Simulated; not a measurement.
# Be: symmetry broken, then relaxed, part 2 of 2

The task, for Be: disturb the structure and relax it again.

DFT PBEsol, scalar-relativistic, plane waves, PAW. Earlier steps stand in the parts before.

### Step 11. The disturbed cell, one point

Contents of input.yaml:

```yaml
crystal:
  lattice:
    - [-1.2391407339, 1.2392402725, 1.2787399538]
    - [1.2377373124, -1.2237555325, 1.2618517923]
    - [1.2381470357, 1.2227618343, -1.2632552139]
  atoms:
    - { symbol: Be, position: [0.0, 0.0, 0.0] }
basis:
  ecutwfc: 420
kpoints:
  mp_grid: { grid: [18, 18, 18] }
hamiltonian:
  xc: pbesol
scf:
  occupations: { method: gaussian, width: 0.15 }
output:
  forces: true
  stress: true
  eigenvalues: true
  write_density: true
  write_potential: true
  elf: true
  volumetric_format: npy
```

Started as:

```sh
$ dft run input.yaml --threads 4 --pin off --max-ram 5120MiB --backend cpu --events-out ev --progress --plain --runs-dir out
```

The program printed (excerpt; [...] marks lines left out):

```text
Warning: RAYON_NUM_THREADS=4 ignored (pool sized by the plan → 4); use --threads N
[...]
Pseudopotentials: kind: paw
Pseudopotential: Be, paw, valence charge 2, recommended cutoff 420 eV (normal), Be.paw
Functional definition: PBEsol
[...]
Crystal: 1 atoms, lattice volume = 7.743 Å³
Basis set: ecut = 420 eV, 143 PW (Γ), exchange–correlation on 30×30×30 points (8 copies of the dense FFT grid, shifted against one another)
Bands: 5, of which v1, the nominal top of the filled ones, is band 1 counted from 1 (0 counted from 0)
Symmetry: 2 space group operations
Space group: P-1 (ITA 2), of the structure as read, at distance tolerance 2.0e-5 Å
k-points: 2920 of 5832
[...]
SCF iter   1: F=—  HF=-90.251467 eV  |F-HF|=—  |Δ(HF+E_count)|=         —  Δρ=7.49e-4  dr2=2.41e-5  ethr=1.77e-3  ⟨swp⟩=4.6  Hψ=134011  notcnv=0
[...]
SCF iter   6: F=-90.251438 eV  HF=-90.251438 eV  |F-HF|=1.42e-14  |Δ(HF+E_count)|=  3.69e-13  Δρ=2.77e-9  dr2=1.70e-16  ethr=1.00e-12  ⟨swp⟩=2.0  Hψ=38509  notcnv=0
[...]
SCF converged after 6 iterations
Free energy (F): -90.251438 eV
[...]
E sigma→0 (E₀):  -90.250646 eV
Entropy (-TS):   -0.001584 eV (-1.584 meV/atom)
Fermi energy:    9.124709 eV
[...]
--- Forces (eV/Å), atoms counted from 1 ---
  atom   1  Be     0.00000000     0.00000000     0.00000000
[...]
--- Stress (GPa, compression-positive) ---
       -0.458524       0.165800       0.226156
        0.165800       0.486098      -2.536984
        0.226156      -2.536984       0.216475
  P = ⅓ Tr σ = 0.0813 GPa (0.813 kbar)
--- Band table (eV; the first three rows and the last of 2920) ---
  k-point 0: bands = ["-3.1484", "28.5158", "28.8063", "28.9659", "39.5784"]
[...]
```

It took 6.1 s on 4 threads of Arm Neoverse N1, shared host; peak memory 0.49 GiB.

The maps below are laid out on this run's own conventional cell (a, b, c = 3.516, 2.476, 2.462 Å).

Density in a lattice plane of the grid's cell (edges 3.52 and 2.48 Å, at 0.000 of the third edge), which holds Be.

Ten even steps from '0' (0.05 e/Å³) to '9' (0.28 e/Å³):
```
135799999999999999999753
567899999999999999999876
888999999999999999999988
999999999988888999999999
999999999876567899999999
999999999753135799999999
999999999641014699999999
999999999753135799999999
999999999876567899999999
999999999988888999999999
888999999999999999999988
567899999999999999999876
135799999999999999999753
014699999999999999999641
```
Columns run along the first of these edges and rows up along the second, over one cell in 24 and 14 even steps from the bottom left corner. Atoms in the plane (fractional): Be at (0.00, 0.00), Be at (0.50, 0.50).

ELF in the same plane.

Ten even steps from '0' (0.00) to '9' (0.63):
```
000136899999999999863100
001357999988888999975310
223578998765556789987532
556789987532223578998765
888999975310001357999988
999999863100000136899999
999999863100000136899999
999999863100000136899999
888999975310001357999988
556789987532223578998765
223578998765556789987532
001357999988888999975310
000136899999999999863100
000136899999999999863100
```
Columns run along the first of these edges and rows up along the second, over one cell in 24 and 14 even steps from the bottom left corner. Atoms in the plane (fractional): Be at (0.00, 0.00), Be at (0.50, 0.50).

Both are smooth fields of the valence electrons: close to the nuclei they are not physical.

The highest ELF values outside the cores: 0.63 between the atoms, 1.3 Å from Be; 0.63 on the Be–Be line, 1.2 Å from Be.

### Step 12. Relaxation of the disturbed structure

input.yaml, as its differences from that of step 11:

```diff
@@ -19,5 +19,5 @@
   eigenvalues: true
-  write_density: true
-  write_potential: true
-  elf: true
-  volumetric_format: npy
+relax:
+  adjacent_minimum: "off"
+  f_tol: 0.01
+  max_steps: 80
```

Started as:

```sh
$ dft run input.yaml --threads 4 --pin off --max-ram 5120MiB --backend cpu --events-out ev --progress --plain --runs-dir out
```

The program printed (excerpt; [...] marks lines left out):

```text
Warning: output.stress: scf.convergence.dr2_threshold = 1e-7 eV (the SCF's general default) is looser than the 1e-10 eV advised for a printed stress (1e-10 eV for each atom of the cell: 1). What an SCF threshold leaves in a stress goes as its square root, and in the free energy as the [...]
Warning: RAYON_NUM_THREADS=4 ignored (pool sized by the plan → 4); use --threads N
[...]
Pseudopotentials: kind: paw
Pseudopotential: Be, paw, valence charge 2, recommended cutoff 420 eV (normal), Be.paw
Functional definition: PBEsol
[...]
Crystal: 1 atoms, lattice volume = 7.743 Å³
Basis set: ecut = 420 eV, 143 PW (Γ), exchange–correlation on 30×30×30 points (8 copies of the dense FFT grid, shifted against one another)
Bands: 5, of which v1, the nominal top of the filled ones, is band 1 counted from 1 (0 counted from 0)
Symmetry: 2 space group operations
Space group: P-1 (ITA 2), of the structure as read, at distance tolerance 2.0e-5 Å
k-points: 2920 of 5832
[...]
SCF iter   1: F=—  HF=-90.251467 eV  |F-HF|=—  |Δ(HF+E_count)|=         —  Δρ=7.49e-4  dr2=2.41e-5  ethr=1.77e-3  ⟨swp⟩=4.6  Hψ=134011  notcnv=0
[...]
SCF iter   6: F=-90.251438 eV  HF=-90.251438 eV  |F-HF|=0.00e0  |Δ(HF+E_count)|=  3.69e-13  Δρ=2.77e-9  dr2=1.71e-16  ethr=1.00e-12  ⟨swp⟩=1.0  Hψ=35536  notcnv=0
[...]
relax step   1: F+E_penalty+E_count = -90.25143849 eV  Δ(F+E_penalty+E_count) = +0.000e0 eV  max|allowed force component| = 0.000e0 eV/Å  Δτ_max = 0.0000 Å  (6 SCF iters, accepted)
SCF converged after 6 iterations
Free energy (F): -90.251438 eV
[...]
E sigma→0 (E₀):  -90.250646 eV
Entropy (-TS):   -0.001584 eV (-1.584 meV/atom)
Fermi energy:    9.124709 eV
[...]
--- Forces (eV/Å), atoms counted from 1 ---
  atom   1  Be     0.00000000     0.00000000     0.00000000
[...]
--- Stress (GPa, compression-positive) ---
       -0.458524       0.165800       0.226156
        0.165800       0.486098      -2.536984
        0.226156      -2.536984       0.216475
  P = ⅓ Tr σ = 0.0813 GPa (0.813 kbar)
--- Band table (eV; the first three rows and the last of 2920) ---
  k-point 0: bands = ["-3.1484", "28.5158", "28.8063", "28.9659", "39.5784"]
[...]
--- Relaxed structure (1 steps of the walk, 1 accepted, 0 SCFs on fresh bases) ---
  F+E_penalty+E_count = -90.25143849 eV   max|allowed force component| = 0.000e0 eV/Å
  atoms:
    - { symbol: Be, position: [0.0, 0.0, 0.0] }
```

It took 6.1 s on 4 threads of Arm Neoverse N1, shared host; peak memory 0.51 GiB.

### Step 13. Variant: mp_grid.grid [27, 27, 27], occupations.method tetrahedron, width left out

Contents of input.yaml:

```yaml
crystal:
  lattice:
    - [-1.2391407339, 1.2392402725, 1.2787399538]
    - [1.2377373124, -1.2237555325, 1.2618517923]
    - [1.2381470357, 1.2227618343, -1.2632552139]
  atoms:
    - { symbol: Be, position: [0.0, 0.0, 0.0] }
basis:
  ecutwfc: 420
kpoints:
  mp_grid: { grid: [27, 27, 27] }
hamiltonian:
  xc: pbesol
scf:
  occupations: { method: tetrahedron }
output:
  forces: true
  eigenvalues: true
  stress: true
```

Started as:

```sh
$ dft run input.yaml --threads 4 --pin off --max-ram 5120MiB --backend cpu --events-out ev --progress --plain --runs-dir out
```

The program printed (excerpt; [...] marks lines left out):

```text
Warning: output.forces, output.stress, relax.cell or npt_langevin: where a Kohn–Sham band that disperses or a degenerate level is filled in part under the method tetrahedron, the forces or the stress that this run publishes need not agree with its energy (scf.occupations.method in the [...]
Warning: RAYON_NUM_THREADS=4 ignored (pool sized by the plan → 4); use --threads N
[...]
Pseudopotentials: kind: paw
Pseudopotential: Be, paw, valence charge 2, recommended cutoff 420 eV (normal), Be.paw
Functional definition: PBEsol
[...]
Crystal: 1 atoms, lattice volume = 7.743 Å³
Basis set: ecut = 420 eV, 143 PW (Γ), exchange–correlation on 30×30×30 points (8 copies of the dense FFT grid, shifted against one another)
Bands: 5, of which v1, the nominal top of the filled ones, is band 1 counted from 1 (0 counted from 0)
Symmetry: 2 space group operations
Space group: P-1 (ITA 2), of the structure as read, at distance tolerance 2.0e-5 Å
k-points: 9842 of 19683
[...]
SCF iter   1: F=—  HF=-90.250519 eV  |F-HF|=—  |Δ(HF+E_count)|=         —  Δρ=6.94e-4  dr2=1.98e-5  ethr=1.77e-3  ⟨swp⟩=4.3  Hψ=475038  notcnv=0
[...]
SCF iter   3: F=-90.250492 eV  HF=-90.250492 eV  |F-HF|=3.20e-9  |Δ(HF+E_count)|=   2.20e-5  Δρ=1.66e-5  dr2=1.32e-8  ethr=5.00e-9  ⟨swp⟩=2.0  Hψ=178863  notcnv=0
[...]
SCF converged after 3 iterations
Stability not checked: this state was not tested for a lower state beside it, because cold or Methfessel-Paxton smearing, or corrected tetrahedra, fill the levels in a way that the test cannot read (fill_not_monotonic; see scf.lower_state_search)
Free energy (F): -90.250492 eV
[...]
E sigma→0 (E₀):  -90.250492 eV
Fermi energy:    9.210816 eV
[...]
--- Forces (eV/Å), atoms counted from 1 ---
  atom   1  Be     0.00000000     0.00000000     0.00000000
[...]
--- Stress (GPa, compression-positive) ---
        0.320610       0.166884       0.234620
        0.166884       0.839961      -2.628863
        0.234620      -2.628863      -0.906707
  P = ⅓ Tr σ = 0.0846 GPa (0.846 kbar)
--- Band table (eV; the first three rows and the last of 9842) ---
  k-point 0: bands = ["-3.1484", "28.5161", "28.8061", "28.9659", "39.5784"]
[...]
```

Wall time 14 s (4 threads of Arm Neoverse N1, shared host); peak memory 1 GiB.

| run | ending | energy change | pressure (GPa) | gap (eV) | force (eV/Å) | cycles | time |
| --- | --- | --- | --- | --- | --- | --- | --- |
| step 12 | converged | 0 | 0.1 | 0.00 | 0.00 | - | 6.1 s |
| variant | converged | +0.2 meV/atom (σ→0) | 0.1 | 0.00 | 0.00 | 3 | 14 s |

Changing the k-point mesh and smearing leaves the energy as it was (+0.2 meV/atom).

### Step 14. Results

The summary covers parts 1 to 2.

| quantity | value |
| --- | --- |
| cost of the disturbance (symmetry broken, then relaxed, step 4) | 52.3 meV/atom |
| end of the relaxation, from the reference (symmetry broken, then relaxed, step 4) | +52.3 meV/atom |
| final space group (symmetry broken, then relaxed, step 4) | P-1 (tolerance 0.05 Å; reference Im-3m) |
| cost of the disturbance (symmetry broken, then relaxed, step 10) | 1.1 meV/atom |
| end of the relaxation, from the reference (symmetry broken, then relaxed, step 10) | +1.1 meV/atom |
| final space group (symmetry broken, then relaxed, step 10) | I4/mmm (tolerance 0.05 Å; reference Im-3m) |
| step 3, run with basis.precision f64, eigensolver.kind davidson, scf.algorithm direct_min, preconditioner local_kerker (against step 2) | 0.0 meV/atom |
| step 6, run with occupations.method fixed, width left out (against step 5) | converged, 6 SCF cycles; not a sound result |
| step 9, run with mp_grid.shift [0.5, 0.5, 0.5], eigensolver.kind davidson (against step 8) | +0.1 meV/atom |
| step 13, run with mp_grid.grid [27, 27, 27], occupations.method tetrahedron, width left out (against step 12) | +0.2 meV/atom |

Symmetry broken, then relaxed, step 4: it ends 52.3 meV/atom above the reference, since the strained cell was held fixed. 
